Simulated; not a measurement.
# Rb2CoF6 (Fm-3m): one cell, many starting occupations (series 2), part 2 of 4

Aim: start the open shells of Rb2CoF6 (Fm-3m) from different occupation matrices at one fixed cell, and see in which states the SCF ends. Cell and atoms stay fixed.

DFT PBE without U, plane waves, PAW. The steps go on from the part before.

### 3 Random orbitals: single harmonics, first filling

input.yaml reads:

```yaml
crystal:
  lattice:
    - [0.0, 4.22999968, 4.22999968]
    - [4.22999968, 0.0, 4.22999968]
    - [4.22999968, 4.22999968, 0.0]
  atoms:
    - { symbol: Rb, position: [0.25, 0.25, 0.25] }
    - { symbol: Rb, position: [0.75, 0.75, 0.75] }
    - { symbol: Co, position: [0.0, 0.0, 0.0], spin: 5.0 }
    - { symbol: F, position: [0.805, 0.195, 0.195] }
    - { symbol: F, position: [0.195, 0.805, 0.195] }
    - { symbol: F, position: [0.195, 0.805, 0.805] }
    - { symbol: F, position: [0.805, 0.195, 0.805] }
    - { symbol: F, position: [0.195, 0.195, 0.805] }
    - { symbol: F, position: [0.805, 0.805, 0.195] }
basis:
  ecutwfc: 420
  ecutrho_ratio: 4
kpoints:
  mp_grid: { grid: [4, 4, 4] }
hamiltonian:
  xc: pbe
  hubbard:
    sites:
      - { site: 2, l: d, u_eff: 0.0, starting_ns: [{ spin: up, occupation_matrix: s2up }, { spin: down, occupation_matrix: s2down }] }
    occupation_matrices:
      s2up:
        matrix:
          - [0.97, 0.0, 0.0, 0.0, 0.0]
          - [0.0, 0.97, 0.0, 0.0, 0.0]
          - [0.0, 0.0, 0.97, 0.0, 0.0]
          - [0.0, 0.0, 0.0, 0.97, 0.0]
          - [0.0, 0.0, 0.0, 0.0, 0.97]
      s2down:
        matrix:
          - [0.02, 0.0, 0.0, 0.0, 0.0]
          - [0.0, 0.02, 0.0, 0.0, 0.0]
          - [0.0, 0.0, 0.02, 0.0, 0.0]
          - [0.0, 0.0, 0.0, 0.02, 0.0]
          - [0.0, 0.0, 0.0, 0.0, 0.02]
    ns_hold: { iters: 12 }
scf:
  occupations: { method: gaussian, width: 0.05 }
  lower_state_search: "off"
  max_iter: 150
output:
  forces: true
  stress: true
  eigenvalues: true
  populations: true
  hubbard: { sites: [{ site: 2, l: d }] }
magnetization:
  spin_polarized: true
```

At this filling each channel is wholly full or empty, so no choice of orbitals remains. The typed matrices put 0.97 on the chosen orbitals and 0.02 on the others, and are held for 12 cycles.

Launch:

```
$ dft run input.yaml --threads 4 --pin off --max-ram 6144MiB --backend cpu --events-out ev --progress --plain --runs-dir out
```

Output:

```text
Warning: RAYON_NUM_THREADS=4 ignored (pool sized by the plan → 4); use --threads N
Rb: projections on atomic orbitals take those of the free atom [Ar 3d10] 4s2 4p6 5s1, of charge +0.00 (hamiltonian.pseudopotentials.projection_atoms); the dataset's partial waves leave at most 2.5e-6 of an orbital's norm unspanned inside its sphere
Co: projections on atomic orbitals take those of the free atom [Ne] 3s2 3p6 3d7 4s2, of charge +0.00 (hamiltonian.pseudopotentials.projection_atoms); the dataset's partial waves leave at most 1.4e-6 of an orbital's norm unspanned inside its sphere
F: projections on atomic orbitals take those of the free atom [He] 2s2 2p5, of charge +0.00 (hamiltonian.pseudopotentials.projection_atoms); the dataset's partial waves leave at most 1.6e-8 of an orbital's norm unspanned inside its sphere
Engine: dft, aarch64-unknown-linux-gnu
Pseudopotentials: kind: paw
Pseudopotential: Rb, paw, valence charge 9, recommended cutoff 420 eV (normal), Rb.paw
Pseudopotential: Co, paw, valence charge 17, recommended cutoff 420 eV (normal), Co.paw
Pseudopotential: F, paw, valence charge 7, recommended cutoff 420 eV (normal), F.paw
Functional definition: PBE
  parameter kappa = 0.804
  parameter beta = 0.06672455060314922
  exchange = pbe_x(kappa = kappa, mu = beta*pi^2/3)
  correlation = pbe_c(beta = beta)
Crystal: 9 atoms, lattice volume = 151.374 Å³
Basis set: ecut = 420 eV, 2891 PW (Γ), exchange–correlation on 80×80×80 points (8 copies of the dense FFT grid, shifted against one another)
Bands: 50, of which v1, the nominal top of the filled ones, is band 39 counted from 1 (38 counted from 0)
Symmetry: 48 space group operations
Space group: Fm-3m (ITA 225), of the structure as read, at distance tolerance 5.3e-5 Å
Magnetic group: BNS 225.116 (UNI 1618), of the structure as read, at distance tolerance 5.3e-5 Å
k-points: 8 of 64
Non-local potential: Rb, projectors of the file, l = 0: 3, l = 1: 2, l = 2: 2
Non-local potential: Co, projectors of the file, l = 0: 3, l = 1: 2, l = 2: 3, l = 3: 1
Non-local potential: F, projectors of the file, l = 0: 2, l = 1: 2, l = 2: 1
PAW form: soft (Blöchl's): semilocal exchange-correlation on the pseudo side does not see the compensation charge
PAW one-centre angular grid: Rb, 110 points (default); XC on 64 Gauss nodes
PAW one-centre angular grid: Co, 590 points (default); XC on 64 Gauss nodes
PAW one-centre angular grid: F, 110 points (default); XC on 64 Gauss nodes
Initial density: superposition of atomic densities (chi_scale 0.1, normalization cell, long waves kept (reshape's long-wave potential 0.00 eV rms))
Starting moments: Σ|m| = 5 μB on 1 of 9 sites
Initial wavefunctions: pseudopotential atomic-orbital guess
Functional: x = pbe(κ = 0.804, μ = 0.2195149727645171), c = pbe(β = 0.06672455060314922)
SCF iter   1: F=—  HF=-16501.966470 eV  |F-HF|=—  |Δ(HF+E_count)|=         —  Δρ=4.32e-2 (↑3.20e-2 ↓4.32e-2)  dr2=9.46e0  dr2_m=3.35e-1  M=5.000 μB ∫|m|=5.000 μB  β_m=0.30  ethr=3.10e-3  ⟨swp⟩=9.1  Hψ=3818  notcnv=0  defer=2
preconditioner: auto → Resta (q_TF=auto, 2.438 Å⁻¹)  ε∞=3.4  [insulator: Δε(μ)=3.314 eV  Ē_g=15.719 eV  σ=0.050 eV  W_gap=1.00  n_scr=26 (ndim 8)  ℏωp=24.3 eV  f_vac=0.138  D(μ)=0.00/eV (n_scr^D=0)  ε∞_Penn≈3.4]
spin=Collinear: Resta preconditioning applied to the charge; magnetization (m = ρ↑ − ρ↓) channel mixes plain (no charge-response kernel on spin).
SCF iter   2: F=—  HF=-16500.514175 eV  |F-HF|=—  |Δ(HF+E_count)|=    1.45e0  Δρ=2.55e-2 (↑1.87e-2 ↓2.55e-2)  dr2=4.17e0  dr2_m=1.87e-1  M=5.000 μB ∫|m|=5.000 μB  β_m=0.30  ethr=3.10e-3  ⟨swp⟩=2.6  Hψ=1406  notcnv=0  defer=90
SCF iter   3: F=—  HF=-16499.509243 eV  |F-HF|=—  |Δ(HF+E_count)|=    1.00e0  Δρ=1.33e-2 (↑1.33e-2 ↓1.14e-2)  dr2=7.48e-1  dr2_m=1.06e-1  M=5.000 μB ∫|m|=5.000 μB  β_m=0.30  ethr=3.10e-3  ⟨swp⟩=3.9  Hψ=1481  notcnv=0  defer=90
SCF iter   4: F=—  HF=-16499.344430 eV  |F-HF|=—  |Δ(HF+E_count)|=   1.65e-1  Δρ=9.06e-3 (↑9.06e-3 ↓7.14e-3)  dr2=1.26e-1  dr2_m=5.68e-2  M=5.000 μB ∫|m|=5.000 μB  β_m=0.30  ethr=9.72e-4  ⟨swp⟩=3.9  Hψ=1470  notcnv=0  defer=90
SCF iter   5: F=—  HF=-16499.369022 eV  |F-HF|=—  |Δ(HF+E_count)|=   2.46e-2  Δρ=5.97e-3 (↑3.86e-3 ↓5.97e-3)  dr2=2.21e-2  dr2_m=2.87e-2  M=5.000 μB ∫|m|=5.000 μB  β_m=0.30  ethr=1.64e-4  ⟨swp⟩=2.2  Hψ=1482  notcnv=0  defer=97
SCF iter   6: F=—  HF=-16499.383181 eV  |F-HF|=—  |Δ(HF+E_count)|=   1.42e-2  Δρ=3.98e-3 (↑3.04e-3 ↓3.98e-3)  dr2=5.55e-3  dr2_m=1.59e-2  M=5.000 μB ∫|m|=5.000 μB  β_m=0.30  ethr=2.87e-5  ⟨swp⟩=2.4  Hψ=1180  notcnv=0  defer=97
SCF iter   7: F=—  HF=-16499.392291 eV  |F-HF|=—  |Δ(HF+E_count)|=   9.11e-3  Δρ=2.58e-3 (↑2.58e-3 ↓2.57e-3)  dr2=1.43e-3  dr2_m=8.91e-3  M=5.000 μB ∫|m|=5.000 μB  β_m=0.30  ethr=7.21e-6  ⟨swp⟩=2.3  Hψ=1274  notcnv=0  defer=97
SCF iter   8: F=—  HF=-16499.397878 eV  |F-HF|=—  |Δ(HF+E_count)|=   5.59e-3  Δρ=1.89e-3 (↑1.84e-3 ↓1.89e-3)  dr2=1.48e-4  dr2_m=4.78e-3  M=5.000 μB ∫|m|=5.000 μB  β_m=0.30  ethr=1.86e-6  ⟨swp⟩=2.0  Hψ=1256  notcnv=0  defer=97
Mixer restart at iter 8: flushing history
spin-set hold released at iteration 8 (site moments contracting): the magnetisation degrees of freedom join the quasi-Newton model from the next iteration; the mixer history was flushed
SCF iter   9: F=—  HF=-16499.400263 eV  |F-HF|=—  |Δ(HF+E_count)|=   2.38e-3  Δρ=1.42e-3 (↑1.37e-3 ↓1.42e-3)  dr2=5.86e-5  dr2_m=2.67e-3  M=5.000 μB ∫|m|=5.000 μB  β_m=0.65  ethr=1.92e-7  ⟨swp⟩=2.0  Hψ=1295  notcnv=0  defer=97
[... 16 lines left out ...]
SCF iter  25: F=—  HF=-16513.028575 eV  |F-HF|=—  |Δ(HF+E_count)|=   6.77e-2  Δρ=1.29e-1 (↑3.03e-2 ↓1.29e-1)  dr2=1.47e1  dr2_m=7.60e0  M=0.589 μB ∫|m|=1.466 μB  β_m=0.44  ethr=1.69e-10  ⟨swp⟩=6.5  Hψ=4026  notcnv=0  defer=70
SCF iter  26: F=—  HF=-16513.101232 eV  |F-HF|=—  |Δ(HF+E_count)|=   7.27e-2  Δρ=5.35e-2 (↑8.80e-3 ↓5.35e-2)  dr2=2.39e0  dr2_m=1.29e0  M=1.000 μB ∫|m|=1.176 μB  β_m=0.69  ethr=1.69e-10  ⟨swp⟩=7.4  Hψ=4455  notcnv=0  defer=70
SCF iter  27: F=—  HF=-16512.921757 eV  |F-HF|=—  |Δ(HF+E_count)|=   1.79e-1  Δρ=5.15e-3 (↑5.15e-3 ↓3.89e-3)  dr2=7.75e-2  dr2_m=8.70e-3  M=1.000 μB ∫|m|=1.058 μB  β_m=0.80  ethr=1.69e-10  ⟨swp⟩=7.4  Hψ=4470  notcnv=0  defer=70
SCF iter  28: F=—  HF=-16512.913445 eV  |F-HF|=—  |Δ(HF+E_count)|=   8.31e-3  Δρ=3.00e-3 (↑2.52e-3 ↓3.00e-3)  dr2=5.74e-3  dr2_m=8.01e-3  M=1.000 μB ∫|m|=1.042 μB  β_m=0.72  ethr=1.69e-10  ⟨swp⟩=6.0  Hψ=3686  notcnv=0  defer=70
SCF iter  29: F=—  HF=-16512.915003 eV  |F-HF|=—  |Δ(HF+E_count)|=   1.56e-3  Δρ=7.95e-4 (↑7.95e-4 ↓7.65e-4)  dr2=1.50e-3  dr2_m=3.10e-4  M=1.000 μB ∫|m|=1.045 μB  β_m=0.86  ethr=1.69e-10  ⟨swp⟩=4.6  Hψ=2757  notcnv=0  defer=70
SCF iter  30: F=—  HF=-16512.914970 eV  |F-HF|=—  |Δ(HF+E_count)|=   3.22e-5  Δρ=1.58e-4 (↑1.22e-4 ↓1.58e-4)  dr2=3.66e-5  dr2_m=1.23e-5  M=1.000 μB ∫|m|=1.045 μB  β_m=0.83  ethr=1.69e-10  ⟨swp⟩=4.0  Hψ=2522  notcnv=0  defer=70
SCF iter  31: F=—  HF=-16512.914975 eV  |F-HF|=—  |Δ(HF+E_count)|=   4.49e-6  Δρ=1.61e-4 (↑9.95e-5 ↓1.61e-4)  dr2=7.28e-5  dr2_m=1.65e-6  M=1.000 μB ∫|m|=1.044 μB  β_m=0.73  ethr=1.69e-10  ⟨swp⟩=3.4  Hψ=1985  notcnv=0  defer=70
SCF iter  32: F=—  HF=-16512.914966 eV  |F-HF|=—  |Δ(HF+E_count)|=   9.19e-6  Δρ=6.83e-5 (↑3.91e-5 ↓6.83e-5)  dr2=1.33e-5  dr2_m=4.20e-7  M=1.000 μB ∫|m|=1.044 μB  β_m=0.87  ethr=1.69e-10  ⟨swp⟩=3.0  Hψ=1962  notcnv=0  defer=70
SCF iter  33: F=—  HF=-16512.914963 eV  |F-HF|=—  |Δ(HF+E_count)|=   2.24e-6  Δρ=1.04e-5 (↑1.04e-5 ↓7.64e-6)  dr2=3.26e-7  dr2_m=1.04e-8  M=1.000 μB ∫|m|=1.044 μB  β_m=0.78  ethr=1.69e-10  ⟨swp⟩=3.0  Hψ=1636  notcnv=0  defer=70
SCF iter  34: F=-16512.914963 eV  HF=-16512.914963 eV  |F-HF|=9.35e-9  |Δ(HF+E_count)|=   1.17e-7  Δρ=1.46e-6 (↑1.46e-6 ↓1.24e-6)  dr2=1.35e-8  dr2_m=2.58e-10  M=1.000 μB ∫|m|=1.044 μB  ethr=1.30e-10  ⟨swp⟩=10.5  Hψ=3770  notcnv=0
SCF 1 converged in 34 iterations: F = -16512.914963 eV  dr2 = 1.35e-8
SCF converged after 34 iterations
Magnetization: 1.0000 μB (39.0000 up, 38.0000 down)
Absolute magnetization: 1.0472 μB (∫|ρ↑−ρ↓|, with the PAW one-centre terms)
Spin contamination: 0.0020 ħ² per cell (⟨S²⟩ above its minimum at these occupations)
Per-site moments (μB) at R_I (Å): [(0.002017966984525341, 1.2486527423504272), (0.0020179669845252685, 1.248652742350427), (0.6931695870555702, 0.6805011985199998), (0.02905840940733884, 0.6805011985199999), (0.029058409407338833, 0.6805011985199999), (0.029058409407338844, 0.6805011985199998), (0.02905840940733883, 0.6805011985199998), (0.029058409407338844, 0.6805011985199999), (0.02905840940733883, 0.6805011985199998)]
Free energy (F): -16512.914963 eV
Harris-Foulkes:  -16512.914963 eV  (|F-HF|=9.35e-9)
Internal energy: -16512.886300 eV  (E = F + TS)
E sigma→0 (E₀):  -16512.900631 eV
Entropy (-TS):   -0.028664 eV (-3.185 meV/atom)
Fermi energy:    3.633279 eV
--- Per-component energies (eV) ---
  E_band       = -915.029434
  E_kinetic    = 2091.725102
  E_local      = -12263.469023  (includes V_loc(G=0)·N_el)
  E_nonlocal   = 1237.202229
  E_hartree    = 5031.173371
  E_xc         = -903.711756
  E_vxc        = -1099.156142  (∫ρ·V_xc dr)
  E_paw        = -7947.091508  (= ΣΔE_a)
  E_vpaw       = -943.686733  (= ΣTr[D̂ρ^β])
  E_aug_tail   = 0.012310  (compensation charges beyond the density's cutoff)
  E_ewald      = -3758.727026
  E_smearing   = -0.028664  (= −TS)
  E_closure    = 0.000000  (closes the sum)
  Σ components = -16512.914963   (vs F -16512.914963, Δ=0.00e0)
--- Specified on-site occupations, and those of the state reported ---
  electrons in the specified blocks: 4.9500 specified, 6.9502 found
  site 2 (l=d) ↓: largest change of an orbital's occupation 0.7433; electrons 0.1000 specified, 3.1042 found; spectral distance 1.3990
  site 2 (l=d) ↑: largest change of an orbital's occupation 0.5376; electrons 4.8500 specified, 3.8461 found; spectral distance 0.7615
--- Forces (eV/Å), atoms counted from 1 ---
  atom   1  Rb     0.00000000    -0.00000000     0.00000000
  atom   2  Rb    -0.00000000     0.00000000     0.00000000
  atom   3  Co    -0.00000000    -0.00000000    -0.00000000
  atom   4  F      5.43373696     0.00000000    -0.00000000
  atom   5  F     -0.00000000     5.43373696    -0.00000000
  atom   6  F     -5.43373696    -0.00000000     0.00000000
  atom   7  F     -0.00000000    -5.43373696     0.00000000
  atom   8  F      0.00000000     0.00000000     5.43373696
  atom   9  F     -0.00000000    -0.00000000    -5.43373696
  max |Σ_I F_I| component: 3.55e-15 eV/Å
--- Stress (GPa, compression-positive) ---
       19.502554      -0.000000      -0.000000
       -0.000000      19.502554      -0.000000
       -0.000000      -0.000000      19.502554
  P = ⅓ Tr σ = 19.5026 GPa (195.026 kbar)
--- Band table (eV; the first three rows and the last of 16) ---
  k-point 0 ↑: bands = ["-93.3636", "-56.6605", "-56.6605", "-56.6605", "-21.2481", "-21.1119", "-20.0585", "-19.0260", "-19.0260", "-18.9774", "-18.9774", "-18.9774", "-5.5938", "-5.5938", "-5.5938", "-5.2541", "-5.2541", "-5.2541", "-3.1277", "-3.1277", "-2.7398", "-2.4972", "-2.4972", "-2.4972", "-1.3917", "-1.3917", "-1.3917", "0.2977", "0.2977", "0.2977", "0.5467", "0.5467", "0.5467", "1.2161", "1.2161", "1.2161", "2.8618", "2.8618", "2.8618", "6.3738", "6.3738", "8.7369", "11.0660", "11.0660", "11.9317", "11.9317", "11.9317", "14.0118", "14.0118", "14.0118"]
  k-point 1 ↑: bands = ["-93.3637", "-56.6605", "-56.6605", "-56.6605", "-21.2142", "-21.1197", "-20.0935", "-19.0290", "-19.0290", "-18.9788", "-18.9752", "-18.9752", "-5.5215", "-5.5215", "-5.4400", "-5.2730", "-5.2730", "-5.2240", "-3.1419", "-3.1419", "-2.6901", "-2.6183", "-2.5497", "-2.5497", "-1.4923", "-1.3694", "-1.3694", "0.2589", "0.2589", "0.3168", "0.3808", "0.5369", "0.5369", "1.1817", "1.1817", "1.1923", "2.8220", "2.8617", "2.8617", "6.3292", "6.3292", "9.3510", "11.4448", "11.4448", "11.6385", "12.3087", "12.3087", "13.6016", "13.7159", "13.7159"]
  k-point 2 ↑: bands = ["-93.3636", "-56.6605", "-56.6605", "-56.6605", "-21.1597", "-21.1467", "-20.1300", "-19.0318", "-19.0318", "-18.9802", "-18.9733", "-18.9733", "-5.4155", "-5.4155", "-5.3235", "-5.3235", "-5.2410", "-5.2163", "-3.1577", "-3.1577", "-2.8506", "-2.6023", "-2.6023", "-2.5467", "-1.5951", "-1.3477", "-1.3477", "0.2216", "0.2228", "0.2228", "0.3376", "0.5313", "0.5313", "1.1444", "1.1444", "1.1677", "2.7817", "2.8615", "2.8615", "6.2870", "6.2870", "10.3421", "11.1009", "12.1521", "12.1521", "12.5572", "12.5572", "13.1631", "13.4347", "13.4347"]
  k-point 7 ↓: bands = ["-92.4417", "-55.7668", "-55.7668", "-55.7668", "-21.1404", "-21.1404", "-20.1000", "-18.9805", "-18.9670", "-18.9191", "-18.9094", "-18.9094", "-5.4053", "-5.3582", "-5.3050", "-5.3050", "-5.1841", "-5.1240", "-3.0251", "-2.9683", "-2.5029", "-2.5029", "-2.4728", "-2.3869", "-1.4102", "-1.3825", "-1.3825", "0.3127", "0.3127", "0.3639", "0.3908", "0.3908", "0.5420", "1.1826", "1.2401", "1.2401", "3.5754", "3.5754", "3.6567", "6.4920", "6.6990", "11.0393", "11.3366", "11.3366", "12.3336", "12.3336", "12.6717", "13.4214", "13.6638", "13.8081"]
Occupation matrices written to <dir>
--- Löwdin populations: 9 sites ---
  site symbol       q [e]    m [muB]
     0     Rb      8.1483     0.0002
     1     Rb      8.1483     0.0002
     2     Co     15.4746     0.7277
     3      F      7.4996     0.0440
     4      F      7.4996     0.0440
     5      F      7.4996     0.0440
     6      F      7.4996     0.0440
     7      F      7.4996     0.0440
     8      F      7.4996     0.0440
  spilling = 0.003000 (of n_electrons = 77.000000)
--- Occupation matrices: 1 shell (run DFT+U table (all-electron-ortho-atomic); ε = 2.00e-2, provisional) ---
  Co2 d_3D: site group Oh (m-3m)
  Co2 d_3D up     Tr n = 3.8461  λ = 0.432 0.432 0.994 0.994 0.994  [2× z2 0.50 (Eg 1.00) Eg(1.00) | 3× xz 0.33 (T2g 1.00) T2g(1.00)]
  Co2 d_3D dn     Tr n = 3.1042  λ = 0.407 0.407 0.763 0.763 0.763  [2× z2 0.50 (Eg 1.00) Eg(1.00) | 3× xz 0.33 (T2g 1.00) T2g(1.00)]
  specified occupation → Co2 d_3D up: matrix, ‖Δ‖_F = 0.7615, Tr Δ = +1.0039, displaced = 0.5733, d_λ = 0.7615; orbital distance = 0.0000
  specified occupation → Co2 d_3D dn: matrix, ‖Δ‖_F = 1.3990, Tr Δ = -3.0042, displaced = 1.5021, d_λ = 1.3990; orbital distance = 0.0000
  Tr n, λ and their labels are of the run-group-symmetrised matrices; stabiliser: 48 of 96 elements of G0×{1,Θ} (closed), max defect 2.5e-15 at τ = 4.2e-3
```

Wall time 12 s (4 threads of Arm Neoverse V1, shared host); peak memory 0.56 GiB.

It ends with no gap, pressure 19.5 GPa, moments in spheres Co 0.69 μB, largest force component 5.43 eV/Å, 48 symmetry operations imposed. The program reports that the typed filling wasn't kept.

The shells' filling, with natural orbitals sorted by occupation:

| shell | channel | electrons | over 0.8 | 0.2 to 0.8 | under 0.2 |
| --- | --- | --- | --- | --- | --- |
| Co 3d (atom 3) | up | 3.85 | 3 | 2 | 0 |
| Co 3d (atom 3) | down | 3.10 | 0 | 5 | 0 |

[end of part 2 of 4]
